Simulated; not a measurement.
**TaNi3: one candidate structure**

Aim: relax TaNi3 from this start, structure reported for this formula (Pmmn, No. 59), and see where it ends.

Program: an electronic-structure code. Level of theory: DFT PBE, scalar-relativistic, plane waves, PAW. These are calculated values, not measurements.

## 1. Starting point

Symmetry: Pmmn, No. 59, orthorhombic system. The conventional cell has a = 4.250 Å, b = 5.114 Å, c = 4.542 Å, α = 90.00°, β = 90.00°, γ = 90.00°. Ta (site symmetry mm2) has 12 Ni at 2.55 to 2.63 Å as nearest neighbours. Ni (site symmetry mm2) has 4 Ta at 2.55 to 2.56 Å and 8 Ni at 2.61 to 2.63 Å as nearest neighbours. Ni (site symmetry m) has 8 Ni at 2.55 to 2.63 Å and 4 Ta at 2.61 to 2.63 Å as nearest neighbours.

Structure file:

```
CELL_PARAMETERS angstrom
4.25000 0.00000 0.00000
0.00000 5.11400 0.00000
0.00000 0.00000 4.54200
ATOMIC_POSITIONS crystal
Ta 0.00000 0.00000 0.34500
Ta 0.50000 0.50000 0.65500
Ni 0.50000 0.00000 0.65500
Ni 0.00000 0.50000 0.34500
Ni 0.00000 0.25000 0.84500
Ni 0.00000 0.75000 0.84500
Ni 0.50000 0.75000 0.15500
Ni 0.50000 0.25000 0.15500
```

(A quick probe on a coarse mesh, which set the mesh and smearing, is not shown.)

## 3. Coarse relaxation

input.yaml

```yaml
crystal:
  lattice:
    - [4.25, 0.0, 0.0]
    - [0.0, 5.114, 0.0]
    - [0.0, 0.0, 4.542]
  atoms:
    - { symbol: Ta, position: [0.0, 0.0, 0.345] }
    - { symbol: Ta, position: [0.5, 0.5, 0.655] }
    - { symbol: Ni, position: [0.5, 0.0, 0.655] }
    - { symbol: Ni, position: [0.0, 0.5, 0.345] }
    - { symbol: Ni, position: [0.0, 0.25, 0.845] }
    - { symbol: Ni, position: [0.0, 0.75, 0.845] }
    - { symbol: Ni, position: [0.5, 0.75, 0.155] }
    - { symbol: Ni, position: [0.5, 0.25, 0.155] }
basis:
  ecutwfc: 420
kpoints:
  mp_grid: { grid: [4, 4, 4] }
hamiltonian:
  xc: pbe
scf:
  occupations: { method: gaussian, width: 0.1 }
  lower_state_search: "off"
output:
  forces: true
  stress: true
  eigenvalues: true
relax:
  adjacent_minimum: "off"
  f_tol: 0.04
  max_steps: 70
  cell: { stress_tol: 0.4 }
```

Run with:

```bash
$ dft run input.yaml --threads 1 --pin off --max-ram 2560MiB --backend cpu --events-out ev --progress --plain --runs-dir out
```

Further runs follow: relaxing cell and atoms.

What does the calculation give?

**Answer**, as computed:

Formation energies count from the elements, computed with the same settings in runs not shown here.

```
                          quantity                                                                      value
                              cell  a = 4.251 Å, b = 5.116 Å, c = 4.552 Å, α = 90.00°, β = 90.00°, γ = 90.00°
                       space group                                                              Pmmn (No. 59)
                            volume                                                              12.37 Å³/atom
                   gap on the mesh                                                               none (metal)
formation energy from the elements                                                             -0.365 eV/atom
```

In words: The space group stayed Pmmn, and from the first guess the volume went from 12.34 to 12.37 Å³/atom. With -0.36 eV/atom it lies under the elements, which doesn't yet make it stable against other compounds of them. The runs treat Ta without spin-orbit coupling. A spin-polarised run here lost its starting moments, which speaks against magnetism, though one start doesn't rule it out.

Wall times with 8 atoms in the input: PBE single point, 65 s; PBE cell relaxation (2 runs), 84 s to 8.6 min each. They ran on one thread of Intel Xeon Platinum 8259CL (Skylake/Cascade Lake). Each time covers all that its run computed. The hosts were shared, so the times are rough. The program was a development build.
